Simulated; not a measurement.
# ScGa3: stress in a strained cell

Aim: deform ScGa3 (equal xy, yz and zx engineering shear strains of +2 %) and compute stress, forces and field gradients with LAPW, PAW and all-electron datasets made for the crystal.

Method: DFT LDA, scalar-relativistic.

### Step 1. The starting structure

It takes space group Pm-3m (No. 221, cubic). The conventional cell has a = 4.095 Å, b = 4.095 Å, c = 4.095 Å, α = 90.00°, β = 90.00°, γ = 90.00°. Sc (site symmetry m-3m) is surrounded by 12 Ga at 2.90 Å. Around Ga (site symmetry 4/mmm) lie 4 Sc at 2.90 Å and 8 Ga at 2.90 Å.

Structure file:

```xyz
4
Lattice="4.0950 0.0000 0.0000 0.0000 4.0950 0.0000 0.0000 0.0000 4.0950" Properties=species:S:1:pos:R:3 pbc="T T T"
Sc    0.0000    0.0000    0.0000
Ga    0.0000    2.0475    2.0475
Ga    2.0475    0.0000    2.0475
Ga    2.0475    2.0475    0.0000
```

Atoms are numbered in the order of the input: Sc1, Ga2, Ga3, Ga4.

### Step 2. The deformed structure

Space group Pm-3m before, R-3m after.

### Step 3. All-electron LAPW

File input.yaml:

```yaml
crystal:
  lattice:
    - [4.095, 0.04095, 0.04095]
    - [0.04095, 4.095, 0.04095]
    - [0.04095, 0.04095, 4.095]
  atoms:
    - { symbol: Sc, position: [0.0, 0.0, 0.0] }
    - { symbol: Ga, position: [0.0, 0.5, 0.5] }
    - { symbol: Ga, position: [0.5, 0.0, 0.5] }
    - { symbol: Ga, position: [0.5, 0.5, 0.0] }
kpoints:
  mp_grid: { grid: [9, 9, 9] }
  band_path:
    path:
      - [0.0, 0.0, 0.0]
      - [0.5, 0.5, 0.5]
      - [0.5193194925, 0.4806805075, 0.5]
      - [0.5, -0.4806805075, 0.4806805075]
      - [0.5, 0.0, 0.0]
      - [0.0, 0.0, 0.0]
      - [0.4903402537, -0.4903402537, 0.0]
      - [0.5096597463, 0.0, 0.4903402537]
      - [0.5, 0.0, 0.5]
    npoints: 5
scf:
  occupations: { method: fermi_dirac, width: 0.05 }
hamiltonian:
  xc: lda
  pseudopotentials: { kind: all_electron, lapw: { basis_error: 0.001 } }
output:
  forces: true
  stress: true
  eigenvalues: true
```

Run with:

```bash
$ dft run input.yaml --threads 1 --pin off --max-ram 4096MiB --backend cpu --events-out ev --progress --plain --runs-dir out
```

Output:

```text
LAPW: plane waves up to 7.568 Å⁻¹, error target 1.0e-3 eV per atom; small_component_spin mean_spin; Sc in spheres of 1.434 Å, 11 of its electrons in bands, Dirac shells []; Ga in spheres of 1.433 Å, 21 of its electrons in bands, Dirac shells []
Engine: dft
Pseudopotentials: kind: all_electron
Pseudopotential: Sc, LAPW, valence charge 11, Koelling and Harmon's equation, gaussian nucleus
Pseudopotential: Ga, LAPW, valence charge 21, Koelling and Harmon's equation, gaussian nucleus
Functional definition: SPW92
  exchange = slater_x
  correlation = pw_c
Crystal: 4 atoms, lattice volume = 68.649 Å³
Basis set: ecut = 218.19332403008787 eV, 479 PW (Γ), exchange–correlation at level 2
Bands: 45, of which v1, the nominal top of the filled ones, is band 37 counted from 1 (36 counted from 0)
Symmetry: 12 space group operations
Space group: R-3m (ITA 166), of the structure as read, at distance tolerance 4.1e-5 Å
k-points: 85 of 729
Non-local potential: Sc, projectors of the file, none
Non-local potential: Ga, projectors of the file, none
Initial density: superposition of atomic densities (chi_scale 0.1, normalization cell, long waves kept (reshape's long-wave potential 0.00 eV rms))
Initial wavefunctions: plane waves of lowest kinetic energy (no species holds an atomic orbital)
Functional: x = slater, c = lda
iter 1 solved again at ethr=4.36e-4 eV; its pass at ethr=1.00e-1 eV (dr2=3.23e-1 eV) is discarded
SCF iter   1: F=—  HF=-179223.185634 eV  |F-HF|=—  |Δ(HF+E_count)|=         —  Δρ=1.48e-2  dr2=3.23e-1  ethr=4.36e-4  ⟨swp⟩=2.4  Hψ=24609  notcnv=0
preconditioner: auto → Kerker (q_TF=auto, 2.763 Å⁻¹)  [metal: Δε(μ)=0.128 eV  Ē_g=16.256 eV  σ=0.050 eV  W_gap=0.49  n_scr=26 (ndim 8)  ℏωp=31.1 eV  f_vac=0.000  D(μ)=1.45/eV (n_scr^D=6)]
SCF iter   2: F=—  HF=-179222.915411 eV  |F-HF|=—  |Δ(HF+E_count)|=   2.70e-1  Δρ=8.83e-3  dr2=8.27e-2  ethr=4.36e-4  ⟨swp⟩=2.0  Hψ=11777  notcnv=0
SCF iter   3: F=—  HF=-179222.847586 eV  |F-HF|=—  |Δ(HF+E_count)|=   6.78e-2  Δρ=6.81e-3  dr2=6.78e-2  ethr=1.12e-4  ⟨swp⟩=2.0  Hψ=11518  notcnv=0
SCF iter   4: F=—  HF=-179222.828818 eV  |F-HF|=—  |Δ(HF+E_count)|=         —  Δρ=3.98e-3  dr2=2.00e-2  ethr=9.16e-5  ⟨swp⟩=2.0  Hψ=11322  notcnv=0
the basis was enlarged: its passes take 112.3 KiB over the memory plan, 1 of 1 planned eigensolver slots
SCF iter   5: F=—  HF=-179222.823263 eV  |F-HF|=—  |Δ(HF+E_count)|=   5.55e-3  Δρ=1.83e-3  dr2=6.68e-3  ethr=2.71e-5  ⟨swp⟩=2.0  Hψ=11142  notcnv=0
iter 6 solved again at ethr=5.01e-7 eV; its pass at ethr=9.03e-6 eV (dr2=3.70e-4 eV) is discarded
SCF iter   6: F=—  HF=-179222.820535 eV  |F-HF|=—  |Δ(HF+E_count)|=   2.73e-3  Δρ=5.23e-4  dr2=3.70e-4  ethr=5.01e-7  ⟨swp⟩=2.0  Hψ=18948  notcnv=0
SCF iter   7: F=—  HF=-179222.820446 eV  |F-HF|=—  |Δ(HF+E_count)|=   8.89e-5  Δρ=1.37e-4  dr2=1.15e-5  ethr=5.00e-7  ⟨swp⟩=2.8  Hψ=11202  notcnv=0
SCF iter   8: F=—  HF=-179222.820450 eV  |F-HF|=—  |Δ(HF+E_count)|=   3.52e-6  Δρ=5.38e-5  dr2=4.36e-6  ethr=1.55e-8  ⟨swp⟩=2.0  Hψ=11123  notcnv=0
SCF iter   9: F=—  HF=-179222.820449 eV  |F-HF|=—  |Δ(HF+E_count)|=   1.07e-6  Δρ=1.22e-5  dr2=2.57e-7  ethr=5.89e-9  ⟨swp⟩=2.0  Hψ=11120  notcnv=0
SCF iter  10: F=-179222.820449 eV  HF=-179222.820449 eV  |F-HF|=3.29e-9  |Δ(HF+E_count)|=   4.14e-8  Δρ=2.06e-6  dr2=6.01e-9  ethr=3.47e-10  ⟨swp⟩=2.0  Hψ=11120  notcnv=0
SCF 1 converged in 10 iterations: F = -179222.820449 eV  dr2 = 6.01e-9
NSCF: frozen V_eff on 41 k-points
SCF converged after 10 iterations
Free energy (F): -179222.820449 eV
Harris-Foulkes:  -179222.820449 eV  (|F-HF|=3.29e-9)
Internal energy: -179222.809804 eV  (E = F + TS)
E sigma→0 (E₀):  -179222.815126 eV
Entropy (-TS):   -0.010645 eV (-2.661 meV/atom)
Fermi energy:    13.331346 eV
--- Per-component energies (eV) ---
  E_band       = -2324.530356
  E_kinetic    = 182438.317165
  E_xc         = -6965.226704
  E_electrostatic = -354695.900264  (all electrons and nuclei)
  E_smearing   = -0.010645  (= −TS)
  E_closure    = 0.000000  (closes the sum)
  E_atoms      = -179204.708716  (free atoms, spherical and without spin; not in F)
  Σ components = -179222.820449   (vs F -179222.820449, Δ=0.00e0)
  Basis errors (estimates in eV, not in F): energy 1.9e-4 per atom: plane waves 1.7e-4 (8.9e-5 summed), levels above the bands 4.4e-49, relativity 1.5e-9, radial functions 1.9e-5, core shells 2.0e-7; eigenvalues (radial functions only) 1.9e-6; not estimated: angular momenta, meshes, grids; target (lapw.basis_error) 1.0e-3; muffin-tin radii Sc 1.434 Å, Ga 1.433 Å
--- Forces (eV/Å), atoms counted from 1 ---
  atom   1  Sc    -0.00000000     0.00000000     0.00000000
  atom   2  Ga     0.00000000     0.00000000    -0.00000000
  atom   3  Ga    -0.00000000     0.00000000    -0.00000000
  atom   4  Ga     0.00000000    -0.00000000    -0.00000000
  max |Σ_I F_I| component: 4.47e-30 eV/Å
--- Stress (GPa, compression-positive) ---
       -5.387377      -0.675106      -0.675106
       -0.675106      -5.387377      -0.675106
       -0.675106      -0.675106      -5.387377
  P = ⅓ Tr σ = -5.3874 GPa (-53.874 kbar)
--- Band table (eV; the first three rows and the last of 85) ---
  k-point 0: bands = ["-129.4983", "-129.4979", "-129.4979", "-80.7429", "-80.7423", "-80.7423", "-80.7075", "-80.7068", "-80.7068", "-80.7041", "-80.7041", "-80.7035", "-35.4913", "-14.4547", "-14.4372", "-14.4372", "-1.8214", "-1.8019", "-1.7924", "-1.7924", "-1.6642", "-1.6642", "-1.5449", "-1.5236", "-1.5236", "-1.4659", "-1.4659", "-1.3583", "-1.3402", "-1.3402", "-1.3320", "2.4156", "10.1243", "10.1243", "11.3223", "11.4876", "11.4876", "15.0273", "15.0273", "15.0390", "16.4688", "16.7398", "16.7398", "18.1029", "18.1029"]
  k-point 1: bands = ["-129.4983", "-129.4979", "-129.4979", "-80.7428", "-80.7423", "-80.7423", "-80.7075", "-80.7068", "-80.7068", "-80.7041", "-80.7041", "-80.7035", "-35.4911", "-14.4562", "-14.4396", "-14.4371", "-1.8111", "-1.7945", "-1.7848", "-1.7806", "-1.6607", "-1.6547", "-1.5448", "-1.5256", "-1.5228", "-1.4730", "-1.4658", "-1.3658", "-1.3551", "-1.3490", "-1.3368", "2.5301", "9.2246", "10.2185", "11.4156", "11.5235", "12.1399", "14.9362", "14.9377", "15.0427", "15.9877", "16.6602", "17.0809", "18.2784", "18.4474"]
  k-point 2: bands = ["-129.4983", "-129.4979", "-129.4979", "-80.7428", "-80.7423", "-80.7423", "-80.7075", "-80.7069", "-80.7068", "-80.7041", "-80.7040", "-80.7035", "-35.4908", "-14.4620", "-14.4435", "-14.4368", "-1.7879", "-1.7780", "-1.7529", "-1.7464", "-1.6512", "-1.6281", "-1.5463", "-1.5295", "-1.5211", "-1.4939", "-1.4655", "-1.3968", "-1.3965", "-1.3761", "-1.3385", "2.8700", "7.8705", "10.5023", "11.5059", "11.6105", "13.0611", "14.6255", "14.7793", "14.9436", "15.0726", "16.7191", "18.3037", "18.3630", "18.4736"]
  k-point 84: bands = ["-129.4981", "-129.4980", "-129.4980", "-80.7455", "-80.7408", "-80.7408", "-80.7087", "-80.7071", "-80.7070", "-80.7040", "-80.7039", "-80.7024", "-35.4878", "-14.4778", "-14.4591", "-14.4587", "-1.7306", "-1.7121", "-1.7037", "-1.7032", "-1.6487", "-1.6412", "-1.6179", "-1.5355", "-1.5232", "-1.5149", "-1.4900", "-1.4894", "-1.3761", "-1.3681", "-1.3537", "7.1151", "7.4801", "7.7786", "9.3422", "10.3247", "10.5380", "10.5406", "15.8051", "15.8098", "15.9061", "16.8748", "16.9341", "17.0513", "22.9626"]
```

Run time: 86 s. Hardware: 1 thread of Arm Neoverse V1, shared host; peak memory 0.69 GiB.

Read from it: pressure -5.39 GPa; no gap.

### Step 4. Frozen-core PAW

File input.yaml:

```yaml
crystal:
  lattice:
    - [4.095, 0.04095, 0.04095]
    - [0.04095, 4.095, 0.04095]
    - [0.04095, 0.04095, 4.095]
  atoms:
    - { symbol: Sc, position: [0.0, 0.0, 0.0] }
    - { symbol: Ga, position: [0.0, 0.5, 0.5] }
    - { symbol: Ga, position: [0.5, 0.0, 0.5] }
    - { symbol: Ga, position: [0.5, 0.5, 0.0] }
kpoints:
  mp_grid: { grid: [9, 9, 9] }
scf:
  occupations: { method: fermi_dirac, width: 0.05 }
hamiltonian:
  xc: lda
  pseudopotentials: { kind: paw }
output:
  forces: true
  stress: true
  eigenvalues: true
  efg: { contact_densities: true }
  write_density: true
  write_potential: true
  elf: true
  volumetric_format: npy
```

Run with:

```bash
$ dft run input.yaml --threads 1 --pin off --max-ram 4096MiB --backend cpu --events-out ev --progress --plain --runs-dir out
```

Output:

```text
Engine: dft
Pseudopotentials: kind: paw
Pseudopotential: Sc, paw, valence charge 11, recommended cutoff 420 eV (normal)
Pseudopotential: Ga, paw, valence charge 13, recommended cutoff 420 eV (normal)
Functional definition: SPW92
  exchange = slater_x
  correlation = pw_c
Crystal: 4 atoms, lattice volume = 68.649 Å³
Basis set: ecut = 420 eV, 1347 PW (Γ)
Bands: 30, of which v1, the nominal top of the filled ones, is band 25 counted from 1 (24 counted from 0)
Symmetry: 12 space group operations
Space group: R-3m (ITA 166), of the structure as read, at distance tolerance 4.1e-5 Å
k-points: 85 of 729
Non-local potential: Sc, projectors of the file, l = 0: 3, l = 1: 2, l = 2: 3, l = 3: 1
Non-local potential: Ga, projectors of the file, l = 0: 2, l = 1: 2, l = 2: 3, l = 3: 1
PAW form: soft (Blöchl's): semilocal exchange-correlation on the pseudo side does not see the compensation charge
PAW frozen core: Sc, regenerated for the run's functional, and the local potential with it (the file was generated under x = pbe(κ = 0.804, μ = 0.2195149727645171), c = pbe(β = 0.06672455060314922))
PAW frozen core: Ga, regenerated for the run's functional, and the local potential with it (the file was generated under x = pbe(κ = 0.804, μ = 0.2195149727645171), c = pbe(β = 0.06672455060314922))
PAW one-centre angular grid: Sc, 590 points (default); XC on 64 Gauss nodes
PAW one-centre angular grid: Ga, 590 points (default); XC on 64 Gauss nodes
Initial density: superposition of atomic densities (neutral atoms: chi_scale 0, normalization atom), corrected by the library's trained network
Initial wavefunctions: pseudopotential atomic-orbital guess
Functional: x = slater, c = lda
SCF iter   1: F=—  HF=-13212.162682 eV  |F-HF|=—  |Δ(HF+E_count)|=         —  Δρ=6.43e-3  dr2=1.42e-2  ethr=1.77e-3  ⟨swp⟩=5.9  Hψ=10772  notcnv=0
preconditioner: auto → Kerker (q_TF=auto, 2.588 Å⁻¹)  [metal: Δε(μ)=0.006 eV  Ē_g=15.890 eV  σ=0.050 eV  W_gap=0.03  n_scr=18 (ndim 8)  ℏωp=31.1 eV  f_vac=0.000  D(μ)=1.25/eV (n_scr^D=6)]
SCF iter   2: F=—  HF=-13212.159873 eV  |F-HF|=—  |Δ(HF+E_count)|=   2.81e-3  Δρ=3.21e-3  dr2=5.61e-3  ethr=2.83e-5  ⟨swp⟩=2.7  Hψ=5408  notcnv=0  defer=4
SCF iter   3: F=—  HF=-13212.158856 eV  |F-HF|=—  |Δ(HF+E_count)|=   1.02e-3  Δρ=1.46e-3  dr2=1.39e-3  ethr=1.12e-5  ⟨swp⟩=2.4  Hψ=4248  notcnv=0  defer=4
SCF iter   4: F=—  HF=-13212.158354 eV  |F-HF|=—  |Δ(HF+E_count)|=   5.03e-4  Δρ=3.77e-4  dr2=1.33e-4  ethr=2.79e-6  ⟨swp⟩=2.0  Hψ=4313  notcnv=0  defer=4
SCF iter   5: F=—  HF=-13212.158308 eV  |F-HF|=—  |Δ(HF+E_count)|=   4.60e-5  Δρ=1.59e-4  dr2=1.94e-5  ethr=2.66e-7  ⟨swp⟩=2.0  Hψ=4328  notcnv=0  defer=4
SCF iter   6: F=—  HF=-13212.158301 eV  |F-HF|=—  |Δ(HF+E_count)|=   6.69e-6  Δρ=3.45e-5  dr2=9.25e-7  ethr=3.88e-8  ⟨swp⟩=2.0  Hψ=3056  notcnv=0  defer=4
SCF iter   7: F=-13212.158301 eV  HF=-13212.158301 eV  |F-HF|=1.25e-8  |Δ(HF+E_count)|=   1.43e-7  Δρ=6.16e-6  dr2=2.90e-8  ethr=2.00e-10  ⟨swp⟩=6.0  Hψ=15114  notcnv=0
SCF 1 converged in 7 iterations: F = -13212.158301 eV  dr2 = 2.90e-8
SCF converged after 7 iterations
Free energy (F): -13212.158301 eV
Harris-Foulkes:  -13212.158301 eV  (|F-HF|=1.25e-8)
Internal energy: -13212.147655 eV  (E = F + TS)
E sigma→0 (E₀):  -13212.152978 eV
Entropy (-TS):   -0.010646 eV (-2.661 meV/atom)
Fermi energy:    11.517857 eV
--- Per-component energies (eV) ---
  E_band       = -185.916556
  E_kinetic    = 612.666858
  E_local      = -5868.661627  (includes V_loc(G=0)·N_el)
  E_nonlocal   = 1360.155335
  E_hartree    = 2682.977833
  E_xc         = -313.473024
  E_vxc        = -309.141942  (∫ρ·V_xc dr)
  E_paw        = -6641.362624  (= ΣΔE_a)
  E_vpaw       = -1346.890015  (= ΣTr[D̂ρ^β])
  E_aug_tail   = -0.000371  (compensation charges beyond the density's cutoff)
  E_ewald      = -5049.940397
  E_core_change = 5.490362  (= ΣΔE_core)
  E_smearing   = -0.010646  (= −TS)
  E_closure    = -0.000000  (closes the sum)
  Σ components = -13212.158301   (vs F -13212.158301, Δ=0.00e0)
--- Forces (eV/Å), atoms counted from 1 ---
  atom   1  Sc    -0.00000000    -0.00000000    -0.00000000
  atom   2  Ga     0.00000000     0.00000000     0.00000000
  atom   3  Ga     0.00000000     0.00000000     0.00000000
  atom   4  Ga     0.00000000     0.00000000     0.00000000
  max |Σ_I F_I| component: 3.89e-29 eV/Å
--- Stress (GPa, compression-positive) ---
       -5.417392      -0.673498      -0.673498
       -0.673498      -5.417392      -0.673498
       -0.673498      -0.673498      -5.417392
  P = ⅓ Tr σ = -5.4174 GPa (-54.174 kbar)
--- PAW observables at the nuclei: V_zz in 10²¹ V/m², potentials from the cell's mean, atoms counted from 1 ---
  atom   1  Sc V_zz =    +0.781456   η = 0.0000   by run symmetry: allowed
            electrostatic potential = -2372.122420 V   contact ρ = 48230.101936 e/Å³
  atom   2  Ga V_zz =    +6.453236   η = 0.2023   by run symmetry: allowed
            electrostatic potential = -4134.877428 V   contact ρ = 186482.612893 e/Å³
  atom   3  Ga V_zz =    +6.453236   η = 0.2023   by run symmetry: allowed
            electrostatic potential = -4134.877428 V   contact ρ = 186482.612893 e/Å³
  atom   4  Ga V_zz =    +6.453236   η = 0.2023   by run symmetry: allowed
            electrostatic potential = -4134.877428 V   contact ρ = 186482.612893 e/Å³
--- Band table (eV; the first three rows and the last of 85) ---
  k-point 0: bands = ["-37.3113", "-16.2788", "-16.2613", "-16.2613", "-3.6537", "-3.6336", "-3.6240", "-3.6240", "-3.4942", "-3.4942", "-3.3754", "-3.3542", "-3.3542", "-3.2991", "-3.2991", "-3.1895", "-3.1730", "-3.1730", "-3.1642", "0.6042", "8.3131", "8.3131", "9.5067", "9.6720", "9.6720", "13.2141", "13.2141", "13.2258", "14.6509", "14.9286"]
  k-point 1: bands = ["-37.3112", "-16.2802", "-16.2637", "-16.2612", "-3.6433", "-3.6262", "-3.6164", "-3.6122", "-3.4906", "-3.4846", "-3.3753", "-3.3562", "-3.3533", "-3.3062", "-3.2989", "-3.1972", "-3.1879", "-3.1813", "-3.1693", "0.7186", "7.4120", "8.4073", "9.6001", "9.7080", "10.3256", "13.1229", "13.1244", "13.2295", "14.1762", "14.8456"]
  k-point 2: bands = ["-37.3108", "-16.2860", "-16.2675", "-16.2609", "-3.6197", "-3.6103", "-3.5846", "-3.5780", "-3.4812", "-3.4581", "-3.3768", "-3.3600", "-3.3517", "-3.3270", "-3.2987", "-3.2295", "-3.2290", "-3.2069", "-3.1712", "1.0582", "6.0573", "8.6911", "9.6908", "9.7953", "11.2473", "12.8130", "12.9655", "13.1309", "13.2595", "14.9058"]
  k-point 84: bands = ["-37.3078", "-16.3019", "-16.2832", "-16.2828", "-3.5625", "-3.5438", "-3.5351", "-3.5339", "-3.4797", "-3.4723", "-3.4490", "-3.3685", "-3.3562", "-3.3479", "-3.3205", "-3.3199", "-3.2078", "-3.1998", "-3.1855", "5.3029", "5.6689", "5.9674", "7.5263", "8.5085", "8.7218", "8.7249", "13.9924", "13.9972", "14.0889", "15.0627"]
```

It took 17 s on 1 thread of Arm Neoverse V1, shared host; peak memory 0.47 GiB.

In short: pressure -5.42 GPa; no gap; Vzz Sc1 0.78 (η = 0.00), Ga2 6.45 (η = 0.20) (10²¹ V/m²).

The fields are shown in the conventional cell of this run's space group, carried over from its grid by interpolation.

Density in a lattice plane of the grid's cell (edges 5.73 and 5.73 Å, at 0.000 of the third edge), which holds Sc and Ga.

Ten even steps from ' ' (0.16 e/Å³) to '@' (42.31 e/Å³):
```
....                ::++++..                ....
                                              ..
                                                
                                                
                                                
                                                
                                                
                                                
++++::                ..++++::                ..
@@**..              ..**@@**..              ..**
++..                ::++++..                ::++
                                                
                                                
                                                
                                                
                                                
                                                
  ..                                            
......                ..++++::                ..
......              ..**@@**..              ....
```
Columns run along the first of these edges and rows up along the second, over one cell in 24 and 20 even steps from the bottom left corner. Atoms in the plane (fractional): Sc at (0.00, 0.00), Ga at (0.00, 0.50), Ga at (0.50, 0.50), Ga at (0.50, 0.00).

ELF in the same plane.

Ten even steps from ' ' (0.00) to '@' (0.74):
```
==%%@@++..::++====::    ....::==++==::..**@@%%==
@@@@==..::==++==--::......--==++++--..::**@@@@@@
**--..::==++++==----------==++++++--....==##%%##
....--++++**++====------==++****++--::....::::..
--==++++++++++++======++++++++++++++--::......::
++================================++++==----==++
==--------============----------====++++++++++==
......::----========----......::====++****++==--
..    ::--====++==--::......  ::--==++++==--::..
==....----==++==----....==....----==++==----....
....::--==++++==--::  ......::--==++====--::    
..--==++****++====::......----========----::....
====++++++++++====----------============--------
++++==----==++++================================
--::......::--++++++++++++++======++++++++++++==
....::::....::--++****++==------====++**++++--..
**##%%##==....--++++++==----------==++++==::..--
@@@@@@@@**::..--++++==--......::--==++==::..==@@
====%%@@**..::==++==::....    ::====++::..++@@%%
  --%%@@--..--++==--....==....--==++--..--@@%%--
```
Columns run along the first of these edges and rows up along the second, over one cell in 24 and 20 even steps from the bottom left corner. Atoms in the plane (fractional): Sc at (0.00, 0.00), Ga at (0.00, 0.50), Ga at (0.50, 0.50), Ga at (0.50, 0.00).

Both are smooth fields of the valence electrons: close to the nuclei they are not physical.

Maxima of ELF outside the ion cores: 0.46 between the atoms, 1.4 Å from Ga; 0.46 on the Ga–Ga line, 1.4 Å from Ga.

(Continued in part 2 of 2.)
